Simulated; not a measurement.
# C₆ClF₅: one species, many methods

Aim: compute C₆ClF₅ with functionals from several rungs and with coupled cluster, and see how far each lands from CCSD(T) at the basis-set limit for the atomisation energy.

The runs use an electronic-structure code, Gaussian basis; functionals in def2-TZVPP, the program's frozen cores in correlated methods.

Plan: LDA (SPW92), PBE-D4, revPBE-D4, BLYP-D4, r2SCAN-D4, B97M-V, PBE0-D4, B3LYP-D4, r2SCANh-D4, r2SCAN0-D4, HSE06-D4, BHLYP-D4, CAM-B3LYP-D4, LC-ωPBE, ωB97X-V, ωB97M-V, B2PLYP, PBE-QIDH; CCSD(T)/def2-SVP; CCSD(T)/def2-TZVPP; MP2/def2-QZVPP; extrapolation to the limit; RPA on PBE.

**1. The relaxed structure**

The geometry comes from an earlier relaxation with PBE0-D4 in a triple-zeta def2 set; it is a stationary point, not always the lowest conformer.

SMILES `Fc1c(F)c(F)c(Cl)c(F)c1F`, 12 atoms, charge 0, spin multiplicity 1.

Atoms are counted from 1 here; the program's logs count them from 0.

Bond lengths: F1–C2 1.321 Å, C2–C3 1.385 Å, C2–C11 1.385 Å, C3–F4 1.323 Å, C3–C5 1.384 Å, C5–F6 1.321 Å, C5–C7 1.388 Å, C7–Cl8 1.704 Å, C7–C9 1.388 Å, C9–F10 1.321 Å, C9–C11 1.384 Å, C11–F12 1.323 Å. Angles: F1–C2–C3 120.0°, F1–C2–C11 120.0°, C3–C2–C11 119.9°, C2–C3–F4 119.9°, C2–C3–C5 119.9°, F4–C3–C5 120.2°, C3–C5–F6 118.9°, C3–C5–C7 120.7°, F6–C5–C7 120.4°, C5–C7–Cl8 120.6°, C5–C7–C9 118.9°, Cl8–C7–C9 120.6°, C7–C9–F10 120.4°, C7–C9–C11 120.7°, F10–C9–C11 118.9°, C2–C11–C9 119.9°, C2–C11–F12 119.9°, C9–C11–F12 120.2°.

**2. LDA**

This LDA is Slater exchange with PW92 correlation.

Input file in.yaml:

```yaml
crystal:
  periodic: [false, false, false]
  atoms:
    - {symbol: F, position_ang: [-0.368029, -1.948363, -1.887050]}
    - {symbol: C, position_ang: [-0.187330, -1.010321, -0.975011]}
    - {symbol: C, position_ang: [-0.919051, 0.164274, -1.034409]}
    - {symbol: F, position_ang: [-1.798699, 0.345451, -2.005210]}
    - {symbol: C, position_ang: [-0.726959, 1.145375, -0.076618]}
    - {symbol: F, position_ang: [-1.435081, 2.258296, -0.151486]}
    - {symbol: C, position_ang: [0.193530, 0.966788, 0.947294]}
    - {symbol: Cl, position_ang: [0.426603, 2.176702, 2.123671]}
    - {symbol: C, position_ang: [0.920791, -0.214870, 0.995944]}
    - {symbol: F, position_ang: [1.804541, -0.416068, 1.957266]}
    - {symbol: C, position_ang: [0.734045, -1.200384, 0.041631]}
    - {symbol: F, position_ang: [1.432536, -2.321983, 0.098076]}
basis:
  gaussian: {orbitals: def2-TZVPP}
hamiltonian: {xc: lda}
output: {orbitals: {seedname: orbitals}}
```

Started as:

```console
dft run in.yaml --threads 4 --pin off --events-out ev --progress --plain --max-ram 63488MiB --backend cuda --devices 0, --max-vram 37GiB
```

After this run come: PBE-D4 (GGA); revPBE-D4 (GGA); BLYP-D4 (GGA); r2SCAN-D4 (meta-GGA); B97M-V (meta-GGA); B3LYP-D4 (hybrid); r2SCANh-D4 (hybrid); r2SCAN0-D4 (hybrid); HSE06-D4 (hybrid); BHLYP-D4 (hybrid); CAM-B3LYP-D4 (range-separated); LC-ωPBE (range-separated); ωB97X-V (range-separated); ωB97M-V (range-separated); B2PLYP (double hybrid); PBE-QIDH (double hybrid); CCSD(T) in def2-SVP; CCSD(T) in def2-TZVPP; MP2 in def2-QZVPP; RPA on PBE orbitals.

Before running them: what should the planned runs give, taken together? Wanted: atomisation energy, CCSD(T)/CBS; farthest beyond LDA; mean size of error, GGA; mean size of error, meta-GGA; mean size of error, hybrid; mean size of error, range-separated; mean size of error, double hybrid; gap, smallest and largest; T1 diagnostic.

The runs gave:

| quantity | value |
| --- | --- |
| atomisation energy, CCSD(T)/CBS | 58.989 eV |
| functionals within 0.295 eV (0.5 %) | B3LYP-D4, B2PLYP |
| farthest beyond LDA | PBE-D4 (+4.595 eV) |
| mean size of error, GGA | 2.604 eV |
| mean size of error, meta-GGA | 1.167 eV |
| mean size of error, hybrid | 1.445 eV |
| mean size of error, range-separated | 0.811 eV |
| mean size of error, double hybrid | 0.475 eV |
| gap, smallest and largest | 4.50 eV (LDA (SPW92)), 11.15 eV (LC-ωPBE) |
| T1 diagnostic | 0.0123 |
| triples share of the correlation energy | 4.1 % |

What this shows: LDA overbinds by 14.481 eV (25 %). PBE-D4 misses by +4.595 eV. Double hybrids carry the basis error of their MP2 part in triple zeta, and no dispersion term here, so their miss is partly the set-up's. Taken by rung, double hybrid functionals do best (0.475 eV on average) and GGA ones worst beyond LDA (2.604 eV). RPA and LDA stand outside this count. Misses under about 0.295 eV are within the doubt on the reference itself, which lacks core-valence correlation, relativity and higher excitations. Hartree-Fock recovers 67 % of the binding; the rest is correlation. CCSD(T) in def2-SVP is off by -2.663 eV, more than most functionals: a good method in a small basis is no reference. The gap grows from 4.5 to 11.2 eV across the functionals, mostly with the share of exact exchange. Against the measured enthalpy of formation, CCSD(T)/CBS is off by +0.268 eV and PBE-D4 by -4.326 eV. Left out at every level are anharmonicity, which would lower the calculated values a little, and the spin-orbit lowering of the F, C, Cl atoms, which would raise them by several kJ/mol an atom or more for Cl, Br and I; core-valence correlation, missing in the reference, would lower it. The restricted reference is unstable towards a spin-broken one.

**Sources of the measured values.**

From CRC Handbook of Chemistry and Physics, for the gas of C6ClF5 at 298.15 K: enthalpy of formation -809.3 kJ/mol.

Run times: 23 of the runs behind this (inputs of 12 atoms) took 1.6 to 40 s of wall time each (median 2.7 s), on one NVIDIA H100 GPU, with 4 threads of AMD EPYC 7R13. Among them: BLYP-D4/def2-TZVPP single point, 1.7 s; PBE0-D4/def2-TZVPP single point, 2.1 s; r2SCAN-D4/def2-TZVPP single point, 2.6 s; B97M-V/def2-TZVPP single point, 2.8 s; B3LYP-D4/def2-TZVPP single point, 4 s; PBE0-D4/def2-TZVP vibrational analysis, 40 s. Each time covers all that its run computed. The hosts and some GPUs were shared, so the times are rough. The program was a development build.
